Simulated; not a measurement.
# BGeC (doublet): PBE, r2SCAN, PBE0, B3LYP, wB97M-V, B2PLYP over vertical spin and charge gaps, cc-pVTZ, part 2 of 3

Gaussian basis; cc-pVTZ, all electrons in the functionals, frozen cores in the correlation of double hybrids and RPA.

### Step 13. PBE0, charge 1, triplet

Contents of in.yaml:

```yaml
crystal:
  periodic: [false, false, false]
  atoms:
    - {symbol: B, position_ang: [0.000000, 0.000000, 1.868135]}
    - {symbol: Ge, position_ang: [0.000000, 0.000000, -0.020967]}
    - {symbol: C, position_ang: [0.000000, 0.000000, -1.847168]}
basis:
  gaussian: {orbitals: cc-pVTZ}
total_charge: 1
magnetization: {spin_polarized: true, initial_magnetization: 2}
hamiltonian: {xc: {name: PBE0}}
output: {forces: true, orbitals: {seedname: orbitals}}
```

The run is started by

```
dft run in.yaml --threads 2 --pin off --events-out ev --progress --plain --max-ram 24576MiB --backend cuda --devices 0, --max-vram 18GiB
```

Output, cut to the lines that bear on the results:

```text
Functional definition: PBE0
  name "PBE0"
  cite "Adamo & Barone, J. Chem. Phys. 110, 6158 (1999) doi:10.1063/1.478522"
  cite "Perdew, Burke & Ernzerhof, Phys. Rev. Lett. 77, 3865 (1996) doi:10.1103/PhysRevLett.77.3865"
  parent pbe
[...]
799 factors; their error is unknown
[...]
mean field -58204.66794885 eV, -2138.9820945793 hartree, gradient 5.3e-6 eV, S^2 2.564324; 15 other end points of the search recorded, 0 dependent functions left out
[...]
reference -58204.66797754 eV, -2138.9820956336 hartree; 22, 20 occupied and 81, 83 virtual orbitals, 799 factors
Total energy: -58204.66797754 eV, -2138.9820956336 hartree
Atom 0 at     0.000000     0.000000     1.868135 Å, force     0.000000    -0.000000     1.578634 eV/Å
Atom 1 at     0.000000     0.000000    -0.020967 Å, force    -0.000000     0.000000    -0.253825 eV/Å
Atom 2 at     0.000000     0.000000    -1.847168 Å, force     0.000000    -0.000000    -1.324809 eV/Å
Dipole moment:     0.000000     0.000000     0.662724 e Å
```

Wall time 12 s (1 × H100 (card shared with other runs) with 2 threads of AMD EPYC 7R13, shared host); peak host memory 0.78 GiB.

From the report: ⟨S²⟩ of the determinant 2.564 (pure triplet: 2.00). The determinant is far from a pure spin state, so its energy mixes those of several spin states (harmless only where they are near-degenerate, as at dissociation).

From charge 0, doublet: +913.8 kJ/mol.

### Step 14. B3LYP, charge 0, doublet

Contents of in.yaml:

```yaml
crystal:
  periodic: [false, false, false]
  atoms:
    - {symbol: B, position_ang: [0.000000, 0.000000, 1.868135]}
    - {symbol: Ge, position_ang: [0.000000, 0.000000, -0.020967]}
    - {symbol: C, position_ang: [0.000000, 0.000000, -1.847168]}
basis:
  gaussian: {orbitals: cc-pVTZ}
magnetization: {spin_polarized: true, initial_magnetization: 1}
hamiltonian: {xc: {name: B3LYP}}
```

The command is unchanged.

Output, cut to the lines that bear on the results:

```text
Functional definition: B3LYP
  name "B3LYP"
  cite "Stephens, Devlin, Chabalowski & Frisch, J. Phys. Chem. 98, 11623 (1994) doi:10.1021/j100096a001"
  cite "Becke, Phys. Rev. A 38, 3098 (1988) doi:10.1103/PhysRevA.38.3098"
  cite "Lee, Yang & Parr, Phys. Rev. B 37, 785 (1988) doi:10.1103/PhysRevB.37.785"
  cite "Vosko, Wilk & Nusair, Can. J. Phys. 58, 1200 (1980) doi:10.1139/p80-159"
[...]
790 factors; their error is unknown
[...]
mean field -58224.90395265 eV, -2139.7257540026 hartree, gradient 1.0e-5 eV, S^2 1.621128; 10 other end points of the search recorded, 0 dependent functions left out
reference -58224.90415314 eV, -2139.7257613703 hartree; 22, 21 occupied and 81, 82 virtual orbitals, 790 factors
Total energy: -58224.90415314 eV, -2139.7257613703 hartree
```

Run time: 23 s. Hardware: 1 × H100 (card shared with other runs) with 2 threads of AMD EPYC 7R13, shared host; peak host memory 0.79 GiB.

From the report: ⟨S²⟩ of the determinant 1.621 (pure doublet: 0.75). The determinant is far from a pure spin state, so its energy mixes those of several spin states (harmless only where they are near-degenerate, as at dissociation).

### Step 15. B3LYP, charge 0, quartet

Edit in.yaml of step 14 so:

```diff
@@ -8,3 +8,3 @@
   gaussian: {orbitals: cc-pVTZ}
-magnetization: {spin_polarized: true, initial_magnetization: 1}
+magnetization: {spin_polarized: true, initial_magnetization: 3}
 hamiltonian: {xc: {name: B3LYP}}
```

Same command.

Output, cut to the lines that bear on the results:

```text
Functional definition: B3LYP
  name "B3LYP"
  cite "Stephens, Devlin, Chabalowski & Frisch, J. Phys. Chem. 98, 11623 (1994) doi:10.1021/j100096a001"
  cite "Becke, Phys. Rev. A 38, 3098 (1988) doi:10.1103/PhysRevA.38.3098"
  cite "Lee, Yang & Parr, Phys. Rev. B 37, 785 (1988) doi:10.1103/PhysRevB.37.785"
  cite "Vosko, Wilk & Nusair, Can. J. Phys. 58, 1200 (1980) doi:10.1139/p80-159"
[...]
790 factors; their error is unknown
[...]
mean field -58224.12851880 eV, -2139.6972573340 hartree, gradient 6.2e-6 eV, S^2 3.825781; 8 other end points of the search recorded, 0 dependent functions left out
reference -58224.12871619 eV, -2139.6972645881 hartree; 23, 20 occupied and 80, 83 virtual orbitals, 790 factors
Total energy: -58224.12871619 eV, -2139.6972645881 hartree
```

Wall time 9.5 s (1 × H100 (card shared with other runs) with 2 threads of AMD EPYC 7R13, shared host); peak host memory 0.79 GiB.

From the report: ⟨S²⟩ of the determinant 3.826 (pure quartet: 3.75).

From charge 0, doublet: +74.8 kJ/mol.

### Step 16. B3LYP, charge 1, singlet

Edit in.yaml of step 15 so:

```diff
@@ -8,3 +8,4 @@
   gaussian: {orbitals: cc-pVTZ}
-magnetization: {spin_polarized: true, initial_magnetization: 3}
+total_charge: 1
+magnetization: {spin_polarized: true, initial_magnetization: 0}
 hamiltonian: {xc: {name: B3LYP}}
```

The run is started by

```
dft run in.yaml --threads 1 --pin off --events-out ev --progress --plain --max-ram 4096MiB --backend cpu
```

Output, cut to the lines that bear on the results:

```text
Functional definition: B3LYP
  name "B3LYP"
  cite "Stephens, Devlin, Chabalowski & Frisch, J. Phys. Chem. 98, 11623 (1994) doi:10.1021/j100096a001"
  cite "Becke, Phys. Rev. A 38, 3098 (1988) doi:10.1103/PhysRevA.38.3098"
  cite "Lee, Yang & Parr, Phys. Rev. B 37, 785 (1988) doi:10.1103/PhysRevB.37.785"
  cite "Vosko, Wilk & Nusair, Can. J. Phys. 58, 1200 (1980) doi:10.1139/p80-159"
[...]
790 factors; their error is unknown
[...]
mean field -58215.49917108 eV, -2139.3801346547 hartree, gradient 5.5e-6 eV, S^2 1.484317; 20 other end points of the search recorded, 0 dependent functions left out
reference -58215.49938554 eV, -2139.3801425358 hartree; 21, 21 occupied and 82, 82 virtual orbitals, 790 factors
Total energy: -58215.49938554 eV, -2139.3801425358 hartree
```

Run time: 48 s. Hardware: 1 thread of AMD EPYC 7R13, shared host; peak memory 0.35 GiB.

From the report: ⟨S²⟩ of the determinant 1.484 (pure singlet: 0.00). The determinant is far from a pure spin state, so its energy mixes those of several spin states (harmless only where they are near-degenerate, as at dissociation).

From charge 0, doublet: +907.4 kJ/mol.

### Step 17. B3LYP, charge 1, triplet

Edit in.yaml of step 16 so:

```diff
@@ -9,3 +9,3 @@
 total_charge: 1
-magnetization: {spin_polarized: true, initial_magnetization: 0}
+magnetization: {spin_polarized: true, initial_magnetization: 2}
 hamiltonian: {xc: {name: B3LYP}}
```

The run is started by

```
dft run in.yaml --threads 2 --pin off --events-out ev --progress --plain --max-ram 24576MiB --backend cuda --devices 0, --max-vram 18GiB
```

Output, cut to the lines that bear on the results:

```text
Functional definition: B3LYP
  name "B3LYP"
  cite "Stephens, Devlin, Chabalowski & Frisch, J. Phys. Chem. 98, 11623 (1994) doi:10.1021/j100096a001"
  cite "Becke, Phys. Rev. A 38, 3098 (1988) doi:10.1103/PhysRevA.38.3098"
  cite "Lee, Yang & Parr, Phys. Rev. B 37, 785 (1988) doi:10.1103/PhysRevB.37.785"
  cite "Vosko, Wilk & Nusair, Can. J. Phys. 58, 1200 (1980) doi:10.1139/p80-159"
[...]
790 factors; their error is unknown
[...]
mean field -58215.48967614 eV, -2139.3797857222 hartree, gradient 9.8e-6 eV, S^2 2.414018; 10 other end points of the search recorded, 0 dependent functions left out
reference -58215.48989106 eV, -2139.3797936200 hartree; 22, 20 occupied and 81, 83 virtual orbitals, 790 factors
Total energy: -58215.48989106 eV, -2139.3797936200 hartree
```

Wall time 19 s (1 × H100 (card shared with other runs) with 2 threads of AMD EPYC 7R13, shared host); peak host memory 0.79 GiB.

From the report: ⟨S²⟩ of the determinant 2.414 (pure triplet: 2.00).

From charge 0, doublet: +908.3 kJ/mol.

### Step 18. wB97M-V, charge 0, doublet

Edit in.yaml of step 17 so:

```diff
@@ -8,4 +8,4 @@
   gaussian: {orbitals: cc-pVTZ}
-total_charge: 1
-magnetization: {spin_polarized: true, initial_magnetization: 2}
-hamiltonian: {xc: {name: B3LYP}}
+magnetization: {spin_polarized: true, initial_magnetization: 1}
+hamiltonian: {xc: {name: wB97M-V}}
+output: {forces: true, orbitals: {seedname: orbitals}}
```

Same command.

Output:

```text
Functional definition: wB97M-V
  name "wB97M-V"
  cite "Mardirossian & Head-Gordon, J. Chem. Phys. 144, 214110 (2016) doi:10.1063/1.4952647"
  cite "Becke, J. Chem. Phys. 107, 8554 (1997) doi:10.1063/1.475007"
  cite "Vydrov & Van Voorhis, J. Chem. Phys. 133, 244103 (2010) doi:10.1063/1.3521275"
  # Of w^i u^j: cxij and so on, Table III.
  parameter omega = 0.3/bohr
  parameter cx = 0.15
  parameter cx01 = 1.007
  parameter cx10 = 0.259
  parameter css00 = 0.443
  parameter css04 = -1.437
  parameter css10 = -4.535
  parameter css20 = -3.390
  parameter css43 = 4.278
  parameter cos00 = 1.000
  parameter cos10 = 1.358
  parameter cos20 = 2.924
  parameter cos21 = -8.812
  parameter cos60 = -1.390
  parameter cos61 = 9.142
  parameter b = 6.0
  parameter c = 0.01
  gx(w, u) = 1 - cx + cx01*u + cx10*w
  gss(w, u) = css00 + css04*u^4 + css10*w + css20*w^2 + css43*w^4*u^3
  gos(w, u) = cos00 + cos10*w + (cos20 + cos21*u)*w^2 + (cos60 + cos61*u)*w^6
  exchange = spin_sum(e_x_unif_sr(omega)*gx(b97_w, b97_u_x)) + cx*exact_x_sr(omega) + exact_x_lr(omega)
  correlation = spin_sum(e_c_pw_mod_same_spin*gss(b97_w, b97_u_same))
      + integral(e_c_pw_mod_opposite_spin*gos(b97_w_opposite, b97_u_opposite)) + vv10(b, c)
783 factors; their error is unknown
148 factors; integrals over basis functions are off by at most 1.2e-4 eV
mean field evaluation 1: about -58211.5509 eV, gradient 3.4e1 eV
mean field evaluation 2: about -58157.1489 eV, gradient 9.1e1 eV
mean field evaluation 4: about -58218.4990 eV, gradient 4.9e0 eV
mean field evaluation 8: about -58218.6790 eV, gradient 3.9e-1 eV
mean field evaluation 16: about -58219.2369 eV, gradient 1.7e-1 eV
mean field evaluation 32: about -58219.3520 eV, gradient 1.5e-1 eV
mean field evaluation 64: about -58219.2371 eV, gradient 3.4e-2 eV
mean field evaluation 96: about -58219.2372 eV, gradient 2.6e-6 eV
mean field evaluation 128: about -58215.0887 eV, gradient 9.5e0 eV
mean field -58219.47391795 eV, -2139.5262039078 hartree, gradient 7.4e-6 eV, S^2 1.947332; 10 other end points of the search recorded, 0 dependent functions left out
the calculation of the forces begins
reference -58219.47395233 eV, -2139.5262051715 hartree; 22, 21 occupied and 81, 82 virtual orbitals, 783 factors
Total energy: -58219.47395233 eV, -2139.5262051715 hartree
Atom 0 at     0.000000     0.000000     1.868135 Å, force     0.000000    -0.000000    -0.374091 eV/Å
Atom 1 at     0.000000     0.000000    -0.020967 Å, force    -0.000000     0.000000     0.195542 eV/Å
Atom 2 at     0.000000     0.000000    -1.847168 Å, force    -0.000000    -0.000000     0.178548 eV/Å
Dipole moment:     0.000000    -0.000000     0.536984 e Å
```

Wall time 58 s (1 × H100 (card shared with other runs) with 2 threads of AMD EPYC 7R13, shared host); peak host memory 0.87 GiB.

From the report: ⟨S²⟩ of the determinant 1.947 (pure doublet: 0.75). The determinant is far from a pure spin state, so its energy mixes those of several spin states (harmless only where they are near-degenerate, as at dissociation).

### Step 19. wB97M-V, charge 0, quartet

Edit in.yaml of step 18 so:

```diff
@@ -8,4 +8,4 @@
   gaussian: {orbitals: cc-pVTZ}
-magnetization: {spin_polarized: true, initial_magnetization: 1}
+magnetization: {spin_polarized: true, initial_magnetization: 3}
 hamiltonian: {xc: {name: wB97M-V}}
-output: {forces: true, orbitals: {seedname: orbitals}}
+output: {orbitals: {seedname: orbitals}}
```

The command is unchanged.

Output, cut to the lines that bear on the results:

```text
Functional definition: wB97M-V
  name "wB97M-V"
  cite "Mardirossian & Head-Gordon, J. Chem. Phys. 144, 214110 (2016) doi:10.1063/1.4952647"
  cite "Becke, J. Chem. Phys. 107, 8554 (1997) doi:10.1063/1.475007"
  cite "Vydrov & Van Voorhis, J. Chem. Phys. 133, 244103 (2010) doi:10.1063/1.3521275"
  # Of w^i u^j: cxij and so on, Table III.
[...]
  gx(w, u) = 1 - cx + cx01*u + cx10*w
[...]
      + integral(e_c_pw_mod_opposite_spin*gos(b97_w_opposite, b97_u_opposite)) + vv10(b, c)
783 factors; their error is unknown
148 factors; integrals over basis functions are off by at most 1.2e-4 eV
[...]
mean field -58218.61380861 eV, -2139.4945954726 hartree, gradient 1.9e-5 eV, S^2 3.983717; 7 other end points of the search recorded, 0 dependent functions left out
reference -58218.61384313 eV, -2139.4945967412 hartree; 23, 20 occupied and 80, 83 virtual orbitals, 783 factors
Total energy: -58218.61384313 eV, -2139.4945967412 hartree
```

Run time: 12 s. Hardware: 1 × H100 (card shared with other runs) with 2 threads of AMD EPYC 7R13, shared host; peak host memory 0.87 GiB.

From the report: ⟨S²⟩ of the determinant 3.984 (pure quartet: 3.75).

From charge 0, doublet: +83.0 kJ/mol.

### Step 20. wB97M-V, charge 1, singlet

Edit in.yaml of step 19 so:

```diff
@@ -8,3 +8,4 @@
   gaussian: {orbitals: cc-pVTZ}
-magnetization: {spin_polarized: true, initial_magnetization: 3}
+total_charge: 1
+magnetization: {spin_polarized: true, initial_magnetization: 0}
 hamiltonian: {xc: {name: wB97M-V}}
```

The run is started by

```
dft run in.yaml --threads 1 --pin off --events-out ev --progress --plain --max-ram 4096MiB --backend cpu
```

Output, cut to the lines that bear on the results:

```text
Functional definition: wB97M-V
  name "wB97M-V"
  cite "Mardirossian & Head-Gordon, J. Chem. Phys. 144, 214110 (2016) doi:10.1063/1.4952647"
  cite "Becke, J. Chem. Phys. 107, 8554 (1997) doi:10.1063/1.475007"
  cite "Vydrov & Van Voorhis, J. Chem. Phys. 133, 244103 (2010) doi:10.1063/1.3521275"
  # Of w^i u^j: cxij and so on, Table III.
[...]
  gx(w, u) = 1 - cx + cx01*u + cx10*w
[...]
      + integral(e_c_pw_mod_opposite_spin*gos(b97_w_opposite, b97_u_opposite)) + vv10(b, c)
783 factors; their error is unknown
148 factors; integrals over basis functions are off by at most 1.2e-4 eV
[...]
mean field -58210.19609299 eV, -2139.1852501292 hartree, gradient 2.3e-5 eV, S^2 2.276584; 8 other end points of the search recorded, 0 dependent functions left out
reference -58210.19612961 eV, -2139.1852514751 hartree; 21, 21 occupied and 82, 82 virtual orbitals, 783 factors
Total energy: -58210.19612961 eV, -2139.1852514751 hartree
```

Wall time 66 s (1 thread of AMD EPYC 7R13, shared host); peak memory 0.47 GiB.

From the report: ⟨S²⟩ of the determinant 2.277 (pure singlet: 0.00). The determinant is far from a pure spin state, so its energy mixes those of several spin states (harmless only where they are near-degenerate, as at dissociation).

From charge 0, doublet: +895.2 kJ/mol.

### Step 21. wB97M-V, charge 1, triplet

Edit in.yaml of step 20 so:

```diff
@@ -9,4 +9,4 @@
 total_charge: 1
-magnetization: {spin_polarized: true, initial_magnetization: 0}
+magnetization: {spin_polarized: true, initial_magnetization: 2}
 hamiltonian: {xc: {name: wB97M-V}}
-output: {orbitals: {seedname: orbitals}}
+output: {forces: true, orbitals: {seedname: orbitals}}
```

The run is started by

```
dft run in.yaml --threads 2 --pin off --events-out ev --progress --plain --max-ram 24576MiB --backend cuda --devices 0, --max-vram 18GiB
```

Output:

```text
Functional definition: wB97M-V
  name "wB97M-V"
  cite "Mardirossian & Head-Gordon, J. Chem. Phys. 144, 214110 (2016) doi:10.1063/1.4952647"
  cite "Becke, J. Chem. Phys. 107, 8554 (1997) doi:10.1063/1.475007"
  cite "Vydrov & Van Voorhis, J. Chem. Phys. 133, 244103 (2010) doi:10.1063/1.3521275"
  # Of w^i u^j: cxij and so on, Table III.
  parameter omega = 0.3/bohr
  parameter cx = 0.15
  parameter cx01 = 1.007
  parameter cx10 = 0.259
  parameter css00 = 0.443
  parameter css04 = -1.437
  parameter css10 = -4.535
  parameter css20 = -3.390
  parameter css43 = 4.278
  parameter cos00 = 1.000
  parameter cos10 = 1.358
  parameter cos20 = 2.924
  parameter cos21 = -8.812
  parameter cos60 = -1.390
  parameter cos61 = 9.142
  parameter b = 6.0
  parameter c = 0.01
  gx(w, u) = 1 - cx + cx01*u + cx10*w
  gss(w, u) = css00 + css04*u^4 + css10*w + css20*w^2 + css43*w^4*u^3
  gos(w, u) = cos00 + cos10*w + (cos20 + cos21*u)*w^2 + (cos60 + cos61*u)*w^6
  exchange = spin_sum(e_x_unif_sr(omega)*gx(b97_w, b97_u_x)) + cx*exact_x_sr(omega) + exact_x_lr(omega)
  correlation = spin_sum(e_c_pw_mod_same_spin*gss(b97_w, b97_u_same))
      + integral(e_c_pw_mod_opposite_spin*gos(b97_w_opposite, b97_u_opposite)) + vv10(b, c)
783 factors; their error is unknown
148 factors; integrals over basis functions are off by at most 1.2e-4 eV
mean field evaluation 1: about -58197.1870 eV, gradient 4.4e1 eV
mean field evaluation 2: about -58107.7696 eV, gradient 1.0e2 eV
mean field evaluation 4: about -58209.5315 eV, gradient 6.2e0 eV
mean field evaluation 8: about -58209.7665 eV, gradient 4.6e-1 eV
mean field evaluation 16: about -58210.0713 eV, gradient 4.0e-3 eV
mean field evaluation 32: about -58209.9768 eV, gradient 1.5e-1 eV
mean field evaluation 64: about -58209.9317 eV, gradient 2.4e-1 eV
mean field evaluation 96: about -58209.9242 eV, gradient 1.8e0 eV
mean field evaluation 128: about -58209.6997 eV, gradient 3.8e0 eV
mean field -58210.10282620 eV, -2139.1818226379 hartree, gradient 4.6e-6 eV, S^2 2.575473; 14 other end points of the search recorded, 0 dependent functions left out
the calculation of the forces begins
reference -58210.10286327 eV, -2139.1818240004 hartree; 22, 20 occupied and 81, 83 virtual orbitals, 783 factors
Total energy: -58210.10286327 eV, -2139.1818240004 hartree
Atom 0 at     0.000000     0.000000     1.868135 Å, force     0.000000    -0.000000     0.993247 eV/Å
Atom 1 at     0.000000     0.000000    -0.020967 Å, force    -0.000000     0.000000     0.251265 eV/Å
Atom 2 at     0.000000     0.000000    -1.847168 Å, force    -0.000000    -0.000000    -1.244512 eV/Å
Dipole moment:     0.000000     0.000000     0.661682 e Å
```

Run time: 15 s. Hardware: 1 × H100 (card shared with other runs) with 2 threads of AMD EPYC 7R13, shared host; peak host memory 0.86 GiB.

From the report: ⟨S²⟩ of the determinant 2.575 (pure triplet: 2.00). The determinant is far from a pure spin state, so its energy mixes those of several spin states (harmless only where they are near-degenerate, as at dissociation).

From charge 0, doublet: +904.2 kJ/mol.

### Step 22. B2PLYP, charge 0, doublet

Contents of in.yaml:

```yaml
crystal:
  periodic: [false, false, false]
  atoms:
    - {symbol: B, position_ang: [0.000000, 0.000000, 1.868135]}
    - {symbol: Ge, position_ang: [0.000000, 0.000000, -0.020967]}
    - {symbol: C, position_ang: [0.000000, 0.000000, -1.847168]}
basis:
  gaussian: {orbitals: cc-pVTZ}
magnetization: {spin_polarized: true, initial_magnetization: 1}
hamiltonian: {xc: {name: B2PLYP}}
correlation: {electrons: outside_noble_gas}
```

Launched as before.

Output, cut to the lines that bear on the results:

```text
Functional definition: B2PLYP
  name "B2PLYP"
  cite "Grimme, J. Chem. Phys. 124, 034108 (2006) doi:10.1063/1.2148954"
  cite "Becke, Phys. Rev. A 38, 3098 (1988) doi:10.1103/PhysRevA.38.3098"
  cite "Lee, Yang & Parr, Phys. Rev. B 37, 785 (1988) doi:10.1103/PhysRevB.37.785"
[...]
646 factors; integrals over basis functions are off by at most 1.2e-3 eV
[...]
mean field -58208.02724501 eV, -2139.1055464362 hartree, gradient 6.2e-6 eV, S^2 2.127360; 14 other end points of the search recorded, 0 dependent functions left out
16 core orbitals not correlated: weight in the atoms' cores, before any rotation towards them, 0.997 or more for the frozen orbitals, at most 0.002 for the correlated occupied ones
reference -58208.02736959 eV, -2139.1055510145 hartree; 6, 5 occupied and 81, 82 virtual orbitals, 646 factors
second order -9.42878648 eV of doubles, -0.00000000 eV of singles
Total energy: -58210.57314194 eV, -2139.1991064227 hartree
```

It took 64 s on 1 × H100 (card shared with other runs) with 2 threads of AMD EPYC 7R13, shared host; peak host memory 0.79 GiB.

From the report: ⟨S²⟩ of the determinant 2.127 (pure doublet: 0.75). The determinant is far from a pure spin state, so its energy mixes those of several spin states (harmless only where they are near-degenerate, as at dissociation).

### Step 23. B2PLYP, charge 0, quartet

Edit in.yaml of step 22 so:

```diff
@@ -8,3 +8,3 @@
   gaussian: {orbitals: cc-pVTZ}
-magnetization: {spin_polarized: true, initial_magnetization: 1}
+magnetization: {spin_polarized: true, initial_magnetization: 3}
 hamiltonian: {xc: {name: B2PLYP}}
```

Same command.

Output, cut to the lines that bear on the results:

```text
Functional definition: B2PLYP
  name "B2PLYP"
  cite "Grimme, J. Chem. Phys. 124, 034108 (2006) doi:10.1063/1.2148954"
  cite "Becke, Phys. Rev. A 38, 3098 (1988) doi:10.1103/PhysRevA.38.3098"
  cite "Lee, Yang & Parr, Phys. Rev. B 37, 785 (1988) doi:10.1103/PhysRevB.37.785"
[...]
646 factors; integrals over basis functions are off by at most 1.2e-3 eV
[...]
mean field -58207.31288635 eV, -2139.0792942397 hartree, gradient 2.2e-6 eV, S^2 4.221027; 12 other end points of the search recorded, 0 dependent functions left out
16 core orbitals not correlated: weight in the atoms' cores, before any rotation towards them, 0.998 or more for the frozen orbitals, at most 0.002 for the correlated occupied ones
reference -58207.31301053 eV, -2139.0792988030 hartree; 7, 4 occupied and 80, 83 virtual orbitals, 646 factors
second order -9.27688912 eV of doubles, -0.00000000 eV of singles
Total energy: -58209.81777059 eV, -2139.1713470375 hartree
```

Wall time 13 s (1 × H100 (card shared with other runs) with 2 threads of AMD EPYC 7R13, shared host); peak host memory 0.78 GiB.

From the report: ⟨S²⟩ of the determinant 4.221 (pure quartet: 3.75).

From charge 0, doublet: +72.9 kJ/mol.

(Part 2 of 3 ends here.)
